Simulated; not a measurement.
# SbH3 (singlet): one geometry, many settings at a displaced geometry (v2)

What do other methods and options give for SbH3 (singlet) at this geometry, and how long do they take?

Method: the settings change from run to run; program: unnamed code, Gaussian basis.

10 further runs of the same task are left out: 5 that didn't finish, 5 set aside as unsound or not needed.

### 1 What is computed

The geometry is a PBE0/def2-TZVP stationary point (not a proven minimum) with its atoms shifted at random (size 0.100 Å). No spin-orbit coupling is included. Elements past krypton take def2 core potentials.

4 atoms, charge 0, spin multiplicity 1.

Atoms are counted from 1 here; the program's logs count them from 0.

Bond lengths: Sb1–H2 1.582 Å, Sb1–H3 1.732 Å, Sb1–H4 1.779 Å. Angles: H2–Sb1–H3 90.8°, H2–Sb1–H4 88.8°, H3–Sb1–H4 90.9°.

Geometry (Å):

```xyz
4

Sb    0.0022    0.0008   -0.0236
H     1.2437    0.0210    0.9562
H    -0.8064    1.1932    0.9373
H    -0.7031   -1.3062    0.9562
```

### 2 BCCD(T) on RHF/def2-SVP

The input, in.yaml:

```yaml
crystal:
  periodic: [false, false, false]
  atoms:
    - {symbol: Sb, position_ang: [0.002200, 0.000761, -0.023591]}
    - {symbol: H, position_ang: [1.243748, 0.021047, 0.956216]}
    - {symbol: H, position_ang: [-0.806431, 1.193225, 0.937294]}
    - {symbol: H, position_ang: [-0.703129, -1.306232, 0.956245]}
basis:
  gaussian: {orbitals: def2-SVP}
magnetization: {spin_polarized: false}
correlation: {method: bccd_t, electrons: valence}
```

The run is started by

```bash
dft run in.yaml --threads 1 --pin off --events-out ev --progress --plain --max-ram 2393MiB
```

Standard output:

```text
Functional definition: HF
  name "HF"
  cite "Fock, Z. Phys. 61, 126 (1930) doi:10.1007/BF01340294"
  parent pbe
  exchange = exact_x
  correlation = 0
487 factors; integrals over basis functions are off by at most 5.0e-4 eV
mean field evaluation 1: about -6556.5306 eV, gradient 7.6e0 eV
mean field evaluation 2: about -6556.5371 eV, gradient 7.6e0 eV
mean field evaluation 4: about -6556.9044 eV, gradient 4.2e-1 eV
mean field evaluation 8: about -6556.9051 eV, gradient 3.4e-4 eV
mean field -6556.90508388 eV, -240.9618174027 hartree, gradient 2.3e-6 eV, S^2 0.000000; 0 other end points of the search recorded, 0 dependent functions left out
4 core orbitals not correlated: weight in the atoms' cores, before any rotation towards them, 1.000 or more for the frozen orbitals, at most 0.000 for the correlated occupied ones
reference -6556.90508388 eV, -240.9618174027 hartree; 9, 9 occupied and 28, 28 virtual orbitals, 487 factors
second order -3.63705380 eV of doubles, -0.00000000 eV of singles
cycle   1  -4.15114625 eV  change   -5.1e-1 eV  update   6.1e-2
cycle   2  -4.35786311 eV  change   -2.1e-1 eV  update   2.3e-2
cycle   3  -4.36801495 eV  change   -1.0e-2 eV  update   6.6e-3
cycle   4  -4.36584440 eV  change    2.2e-3 eV  update   2.2e-3
cycle   5  -4.36532055 eV  change    5.2e-4 eV  update   5.9e-4
cycle   6  -4.36514329 eV  change    1.8e-4 eV  update   1.5e-4
cycle   7  -4.36520765 eV  change   -6.4e-5 eV  update   4.4e-5
cycle   8  -4.36521371 eV  change   -6.1e-6 eV  update   1.4e-5
perturbative correction -0.10946398 eV, -0.0040227270 hartree
Total energy: -6561.37976157 eV, -241.1262587748 hartree
```

Wall time 2.5 s (1 thread of Intel Xeon at 2.50GHz, shared host).

From the report: correlation -4.4747 eV; largest double amplitude 0.06.

### 3 HF/def2-SVP

Changes to in.yaml since step 2:

```diff
@@ -9,3 +9,4 @@
   gaussian: {orbitals: def2-SVP}
-magnetization: {spin_polarized: false}
-correlation: {method: bccd_t, electrons: valence}
+magnetization: {spin_polarized: true, initial_magnetization: 0}
+hamiltonian: {xc: hf}
+output: {orbitals: {seedname: orbitals}}
```

Launched as before.

Standard output:

```text
Functional definition: HF
  name "HF"
  cite "Fock, Z. Phys. 61, 126 (1930) doi:10.1007/BF01340294"
  parent pbe
  exchange = exact_x
  correlation = 0
487 factors; integrals over basis functions are off by at most 5.0e-4 eV
mean field evaluation 1: about -6556.5306 eV, gradient 5.4e0 eV
mean field evaluation 2: about -6556.5371 eV, gradient 5.4e0 eV
mean field evaluation 4: about -6556.9046 eV, gradient 3.0e-1 eV
mean field evaluation 8: about -6556.9051 eV, gradient 2.0e-3 eV
mean field -6556.90508388 eV, -240.9618174027 hartree, gradient 1.3e-5 eV, S^2 0.000000; 0 other end points of the search recorded, 0 dependent functions left out
reference -6556.90508388 eV, -240.9618174027 hartree; 13, 13 occupied and 28, 28 virtual orbitals, 487 factors
Total energy: -6556.90508388 eV, -240.9618174027 hartree
```

It took 1.6 s on 1 thread of Intel Xeon at 2.50GHz, shared host.

From the report: ⟨S²⟩ of the determinant 0.000 (pure singlet: 0.00).

### 4 HF/def2-SVPD

Changes to in.yaml since step 3:

```diff
@@ -8,5 +8,6 @@
 basis:
-  gaussian: {orbitals: def2-SVP}
-magnetization: {spin_polarized: true, initial_magnetization: 0}
+  gaussian: {orbitals: def2-SVPD}
+magnetization: {spin_polarized: false}
 hamiltonian: {xc: hf}
+accuracy: high
 output: {orbitals: {seedname: orbitals}}
```

Launched as before.

Standard output:

```text
Functional definition: HF
  name "HF"
  cite "Fock, Z. Phys. 61, 126 (1930) doi:10.1007/BF01340294"
  parent pbe
  exchange = exact_x
  correlation = 0
1299 factors; integrals over basis functions are off by at most 2.5e-9 eV
mean field evaluation 1: about -6556.5307 eV, gradient 7.6e0 eV
mean field evaluation 2: about -6556.5355 eV, gradient 7.6e0 eV
mean field evaluation 4: about -6556.9119 eV, gradient 5.0e-1 eV
mean field evaluation 8: about -6556.9134 eV, gradient 4.9e-4 eV
mean field -6556.91336370 eV, -240.9621216804 hartree, gradient 1.8e-8 eV, S^2 0.000000; 0 other end points of the search recorded, 0 dependent functions left out
reference -6556.91336370 eV, -240.9621216804 hartree; 13, 13 occupied and 43, 43 virtual orbitals, 1299 factors
Total energy: -6556.91336370 eV, -240.9621216804 hartree
```

It took 3.9 s on 1 thread of Intel Xeon at 2.50GHz, shared host.

### 5 CCSD on UHF/def2-mTZVP

Changes to in.yaml since step 4:

```diff
@@ -8,6 +8,5 @@
 basis:
-  gaussian: {orbitals: def2-SVPD}
-magnetization: {spin_polarized: false}
-hamiltonian: {xc: hf}
-accuracy: high
-output: {orbitals: {seedname: orbitals}}
+  gaussian: {orbitals: def2-mTZVP}
+magnetization: {spin_polarized: true, initial_magnetization: 0}
+correlation: {method: ccsd, electrons: outside_noble_gas}
+output: {forces: true}
```

Same command.

Standard output:

```text
Functional definition: HF
  name "HF"
  cite "Fock, Z. Phys. 61, 126 (1930) doi:10.1007/BF01340294"
  parent pbe
  exchange = exact_x
  correlation = 0
523 factors; integrals over basis functions are off by at most 2.6e-4 eV
mean field evaluation 1: about -6556.4276 eV, gradient 5.5e0 eV
mean field evaluation 2: about -6556.4286 eV, gradient 5.5e0 eV
mean field evaluation 4: about -6556.8400 eV, gradient 4.5e-1 eV
mean field evaluation 8: about -6556.8423 eV, gradient 1.2e-6 eV
mean field evaluation 16: about -6556.8410 eV, gradient 2.5e-2 eV
mean field -6556.84226017 eV, -240.9595086741 hartree, gradient 1.7e-6 eV, S^2 0.000000; 0 other end points of the search recorded, 0 dependent functions left out
9 core orbitals not correlated: weight in the atoms' cores, before any rotation towards them, 0.999 or more for the frozen orbitals, at most 0.001 for the correlated occupied ones
reference -6556.84226017 eV, -240.9595086741 hartree; 4, 4 occupied and 32, 32 virtual orbitals, 523 factors
second order -2.59803413 eV of doubles, -0.00000000 eV of singles
cycle   1  -3.08034806 eV  change   -4.8e-1 eV  update   6.7e-2
cycle   2  -3.31924523 eV  change   -2.4e-1 eV  update   2.8e-2
cycle   3  -3.33410346 eV  change   -1.5e-2 eV  update   7.0e-3
cycle   4  -3.33351423 eV  change    5.9e-4 eV  update   2.1e-3
cycle   5  -3.33344372 eV  change    7.1e-5 eV  update   6.5e-4
cycle   6  -3.33324774 eV  change    2.0e-4 eV  update   1.8e-4
cycle   7  -3.33332001 eV  change   -7.2e-5 eV  update   4.9e-5
cycle   8  -3.33332295 eV  change   -2.9e-6 eV  update   1.3e-5
cycle   9  -3.33331846 eV  change    4.5e-6 eV  update   3.6e-6
cycle  10  -3.33332032 eV  change   -1.9e-6 eV  update   1.0e-6
the calculation of the forces begins
Total energy: -6560.17558049 eV, -241.0820059364 hartree
Atom 0 at     0.002200     0.000761    -0.023591 Å, force    -2.318641    -0.488048    -1.223929 eV/Å
Atom 1 at     1.243748     0.021047     0.956216 Å, force     2.207105     0.095408     1.609309 eV/Å
Atom 2 at    -0.806431     1.193225     0.937294 Å, force    -0.023159     0.003876    -0.023287 eV/Å
Atom 3 at    -0.703129    -1.306232     0.956245 Å, force     0.134694     0.388764    -0.362093 eV/Å
Dipole moment:     0.054326     0.019309    -0.034865 e Å
```

Wall time 6 s (1 thread of Intel Xeon at 2.50GHz, shared host).

From the report: ⟨S²⟩ of the determinant 0.000 (pure singlet: 0.00); correlation -3.3333 eV; T1 0.018; largest double amplitude 0.05.

### 6 HF/def2-mTZVP

Changes to in.yaml since step 5:

```diff
@@ -9,4 +9,4 @@
   gaussian: {orbitals: def2-mTZVP}
-magnetization: {spin_polarized: true, initial_magnetization: 0}
-correlation: {method: ccsd, electrons: outside_noble_gas}
-output: {forces: true}
+magnetization: {spin_polarized: false}
+hamiltonian: {xc: hf}
+output: {orbitals: {seedname: orbitals}}
```

Same command.

Standard output:

```text
Functional definition: HF
  name "HF"
  cite "Fock, Z. Phys. 61, 126 (1930) doi:10.1007/BF01340294"
  parent pbe
  exchange = exact_x
  correlation = 0
523 factors; integrals over basis functions are off by at most 2.6e-4 eV
mean field evaluation 1: about -6556.4276 eV, gradient 7.7e0 eV
mean field evaluation 2: about -6556.4286 eV, gradient 7.7e0 eV
mean field evaluation 4: about -6556.8401 eV, gradient 6.3e-1 eV
mean field evaluation 8: about -6556.8423 eV, gradient 9.3e-6 eV
mean field -6556.84226017 eV, -240.9595086741 hartree, gradient 5.4e-5 eV, S^2 0.000000; 0 other end points of the search recorded, 0 dependent functions left out
reference -6556.84226017 eV, -240.9595086741 hartree; 13, 13 occupied and 32, 32 virtual orbitals, 523 factors
Total energy: -6556.84226017 eV, -240.9595086741 hartree
```

Wall time 1.3 s (1 thread of Intel Xeon at 2.50GHz, shared host).

### 7 BCCD(T) on RHF/def2-TZVP

Changes to in.yaml since step 6:

```diff
@@ -8,5 +8,4 @@
 basis:
-  gaussian: {orbitals: def2-mTZVP}
+  gaussian: {orbitals: def2-TZVP}
 magnetization: {spin_polarized: false}
-hamiltonian: {xc: hf}
-output: {orbitals: {seedname: orbitals}}
+correlation: {method: bccd_t, electrons: valence}
```

The command is unchanged.

Standard output:

```text
Functional definition: HF
  name "HF"
  cite "Fock, Z. Phys. 61, 126 (1930) doi:10.1007/BF01340294"
  parent pbe
  exchange = exact_x
  correlation = 0
614 factors; integrals over basis functions are off by at most 9.7e-4 eV
mean field evaluation 1: about -6556.7469 eV, gradient 8.2e0 eV
mean field evaluation 2: about -6556.7506 eV, gradient 8.2e0 eV
mean field evaluation 4: about -6557.2006 eV, gradient 7.0e-1 eV
mean field evaluation 8: about -6557.2023 eV, gradient 7.5e-4 eV
mean field -6557.20230162 eV, -240.9727399532 hartree, gradient 7.9e-6 eV, S^2 0.000000; 0 other end points of the search recorded, 0 dependent functions left out
4 core orbitals not correlated: weight in the atoms' cores, before any rotation towards them, 1.000 or more for the frozen orbitals, at most 0.000 for the correlated occupied ones
reference -6557.20230162 eV, -240.9727399532 hartree; 9, 9 occupied and 55, 55 virtual orbitals, 614 factors
second order -9.71647220 eV of doubles, -0.00000000 eV of singles
cycle   1  -9.70760472 eV  change    8.9e-3 eV  update   7.9e-2
cycle   2  -9.99226892 eV  change   -2.8e-1 eV  update   2.4e-2
cycle   3  -10.01645323 eV  change   -2.4e-2 eV  update   1.2e-2
cycle   4  -10.00604962 eV  change    1.0e-2 eV  update   3.3e-3
cycle   5  -10.00580890 eV  change    2.4e-4 eV  update   1.1e-3
cycle   6  -10.00564795 eV  change    1.6e-4 eV  update   3.3e-4
cycle   7  -10.00552013 eV  change    1.3e-4 eV  update   9.3e-5
cycle   8  -10.00552103 eV  change   -9.0e-7 eV  update   3.8e-5
cycle   9  -10.00553826 eV  change   -1.7e-5 eV  update   9.2e-6
perturbative correction -0.27512565 eV, -0.0101106811 hartree
Total energy: -6567.48296553 eV, -241.3505473833 hartree
```

Run time: 7.5 s. Hardware: 1 thread of Intel Xeon at 2.50GHz, shared host.

From the report: correlation -10.2807 eV; largest double amplitude 0.05.

### 8 NEVPT4(SD)(2,2)/def2-SVP

Changes to in.yaml since step 7:

```diff
@@ -8,4 +8,4 @@
 basis:
-  gaussian: {orbitals: def2-TZVP}
-magnetization: {spin_polarized: false}
-correlation: {method: bccd_t, electrons: valence}
+  gaussian: {orbitals: def2-SVP, fitting: {mean_field: def2-universal-jkfit}}
+correlation: {method: fic_nevpt4_sd, electrons: outside_noble_gas, active_space: {window: {electrons: 2, orbitals: 2}}}
+accuracy: high
```

The command is unchanged.

Standard output:

```text
Functional definition: HF
  name "HF"
  cite "Fock, Z. Phys. 61, 126 (1930) doi:10.1007/BF01340294"
  parent pbe
  exchange = exact_x
  correlation = 0
272 factors; integrals over basis functions are off by at most 4.1e-1 eV
mean field evaluation 1: about -6556.5399 eV, gradient 7.6e0 eV
mean field evaluation 2: about -6556.8703 eV, gradient 2.2e0 eV
mean field evaluation 4: about -6556.9054 eV, gradient 1.1e-1 eV
mean field -6556.90546432 eV, -240.9618313835 hartree, gradient 8.4e-9 eV, S^2 0.000000; 0 other end points of the search recorded, 0 dependent functions left out
reference -6556.90546432 eV, -240.9618313835 hartree; 13, 13 occupied and 28, 28 virtual orbitals, 272 factors
state -6557.38906814 eV, -240.9796034963 hartree
state -6557.38906814 eV, -240.9796034963 hartree; corrected -6560.65809660 eV, -241.0997380762 hartree
Total energy: -6560.65809660 eV, -241.0997380762 hartree
```

Run time: 2 s. Hardware: 1 thread of Intel Xeon at 2.50GHz, shared host.

From the report: 4 determinants; active occupations 1.96, 0.04.

### 9 MP2 on UHF/def2-SVPD

The input, in.yaml:

```yaml
crystal:
  periodic: [false, false, false]
  atoms:
    - {symbol: Sb, position_ang: [0.002200, 0.000761, -0.023591]}
    - {symbol: H, position_ang: [1.243748, 0.021047, 0.956216]}
    - {symbol: H, position_ang: [-0.806431, 1.193225, 0.937294]}
    - {symbol: H, position_ang: [-0.703129, -1.306232, 0.956245]}
basis:
  gaussian: {orbitals: def2-SVPD}
magnetization: {spin_polarized: true, initial_magnetization: 0}
correlation: {method: mp2, electrons: valence}
accuracy: high
scf: {lower_state_search: off}
```

Launched as before.

Standard output:

```text
Functional definition: HF
  name "HF"
  cite "Fock, Z. Phys. 61, 126 (1930) doi:10.1007/BF01340294"
  parent pbe
  exchange = exact_x
  correlation = 0
these checks for a lower state are left out or cut short: stability, starts, cluster_reference, orbital_swaps, neighbouring_geometries, increment
1299 factors; integrals over basis functions are off by at most 2.5e-9 eV
mean field evaluation 1: about -6556.5307 eV, gradient 5.4e0 eV
mean field evaluation 2: about -6556.5355 eV, gradient 5.4e0 eV
mean field evaluation 4: about -6556.9118 eV, gradient 3.5e-1 eV
mean field evaluation 8: about -6556.9134 eV, gradient 3.5e-4 eV
mean field -6556.91336370 eV, -240.9621216804 hartree, gradient 1.3e-8 eV, S^2 0.000000; 0 other end points of the search recorded, 0 dependent functions left out
4 core orbitals not correlated: weight in the atoms' cores, before any rotation towards them, 1.000 or more for the frozen orbitals, at most 0.000 for the correlated occupied ones
reference -6556.91336370 eV, -240.9621216804 hartree; 9, 9 occupied and 43, 43 virtual orbitals, 1299 factors
second order -3.87504053 eV of doubles, -0.00000000 eV of singles
Total energy: -6560.78840423 eV, -241.1045267933 hartree
Checks for a lower state left out: stability, starts, cluster_reference, orbital_swaps, neighbouring_geometries, increment
```

Run time: 3.9 s. Hardware: 1 thread of Intel Xeon at 2.50GHz, shared host.

From the report: ⟨S²⟩ of the determinant 0.000 (pure singlet: 0.00).

### 10 BCCD(T) on UHF/def2-SVP

Changes to in.yaml since step 9:

```diff
@@ -8,6 +8,5 @@
 basis:
-  gaussian: {orbitals: def2-SVPD}
+  gaussian: {orbitals: def2-SVP, fitting: {mean_field: def2-universal-jkfit}}
 magnetization: {spin_polarized: true, initial_magnetization: 0}
-correlation: {method: mp2, electrons: valence}
+correlation: {method: bccd_t, electrons: all}
 accuracy: high
-scf: {lower_state_search: off}
```

The command is unchanged.

Standard output:

```text
Functional definition: HF
  name "HF"
  cite "Fock, Z. Phys. 61, 126 (1930) doi:10.1007/BF01340294"
  parent pbe
  exchange = exact_x
  correlation = 0
272 factors; integrals over basis functions are off by at most 4.1e-1 eV
mean field evaluation 1: about -6556.5399 eV, gradient 5.4e0 eV
mean field evaluation 2: about -6556.8704 eV, gradient 1.5e0 eV
mean field evaluation 4: about -6556.9054 eV, gradient 7.6e-2 eV
mean field evaluation 8: about -6556.8703 eV, gradient 1.5e0 eV
mean field -6556.90546432 eV, -240.9618313835 hartree, gradient 8.3e-9 eV, S^2 0.000000; 0 other end points of the search recorded, 0 dependent functions left out
reference -6556.90546432 eV, -240.9618313835 hartree; 13, 13 occupied and 28, 28 virtual orbitals, 272 factors
second order -4.04274205 eV of doubles, -0.00000000 eV of singles
cycle   1  -4.53450707 eV  change   -4.9e-1 eV  update   6.2e-2
cycle   2  -4.74411081 eV  change   -2.1e-1 eV  update   2.3e-2
cycle   3  -4.75748140 eV  change   -1.3e-2 eV  update   7.2e-3
cycle   4  -4.75611805 eV  change    1.4e-3 eV  update   2.5e-3
cycle   5  -4.75526785 eV  change    8.5e-4 eV  update   6.4e-4
cycle   6  -4.75508784 eV  change    1.8e-4 eV  update   1.8e-4
cycle   7  -4.75510679 eV  change   -1.9e-5 eV  update   5.7e-5
cycle   8  -4.75513192 eV  change   -2.5e-5 eV  update   1.5e-5
cycle   9  -4.75512657 eV  change    5.3e-6 eV  update   4.4e-6
cycle  10  -4.75512734 eV  change   -7.7e-7 eV  update   1.4e-6
cycle  11  -4.75512722 eV  change    1.2e-7 eV  update   4.7e-7
cycle  12  -4.75512717 eV  change    4.9e-8 eV  update   1.1e-7
cycle  13  -4.75512709 eV  change    8.0e-8 eV  update   4.6e-8
cycle  14  -4.75512706 eV  change    2.8e-8 eV  update   2.3e-8
cycle  15  -4.75512707 eV  change   -3.5e-9 eV  update   1.6e-8
cycle  16  -4.75512734 eV  change   -2.8e-7 eV  update   1.1e-7
cycle  17  -4.75512740 eV  change   -5.2e-8 eV  update   3.2e-8
cycle  18  -4.75512740 eV  change   -7.7e-9 eV  update   8.6e-9
cycle  19  -4.75512740 eV  change   1.1e-10 eV  update   3.0e-9
perturbative correction -0.12187575 eV, -0.0044788510 hartree
Total energy: -6561.78246747 eV, -241.1410579435 hartree
```

Wall time 12 s (1 thread of Intel Xeon at 2.50GHz, shared host).

From the report: ⟨S²⟩ of the determinant 0.000 (pure singlet: 0.00); correlation -4.8770 eV; largest double amplitude 0.06.

### 11 All runs side by side

| level | correlated | functions | energy (eV) | time |
| --- | --- | --- | --- | --- |
| BCCD(T) on RHF/def2-SVP | valence | 41 | -6561.3798 | 2.5 s |
| HF/def2-SVP |  | 41 | -6556.9051 | 1.6 s |
| HF/def2-SVPD |  | 56 | -6556.9134 | 3.9 s |
| CCSD on UHF/def2-mTZVP | outside noble gas | 45 | -6560.1756 | 6 s |
| HF/def2-mTZVP |  | 45 | -6556.8423 | 1.3 s |
| BCCD(T) on RHF/def2-TZVP | valence | 68 | -6567.4830 | 7.5 s |
| NEVPT4(SD)(2,2)/def2-SVP | outside noble gas | 41 | -6560.6581 | 2 s |
| MP2 on UHF/def2-SVPD | valence | 56 | -6560.7884 | 3.9 s |
| BCCD(T) on UHF/def2-SVP | all | 41 | -6561.7825 | 12 s |

### 12 Summary of results

| quantity | value |
| --- | --- |
| runs | 9 |
| quickest | HF/def2-mTZVP, 1.3 s |
| slowest | BCCD(T) on UHF/def2-SVP, 12 s |

**Reading.** Total energies in different bases, with other cores or another treatment of relativity can't be set against each other. BCCD(T) on UHF/def2-SVP took 9 times as long as HF/def2-mTZVP; the jobs differ in more than the method.
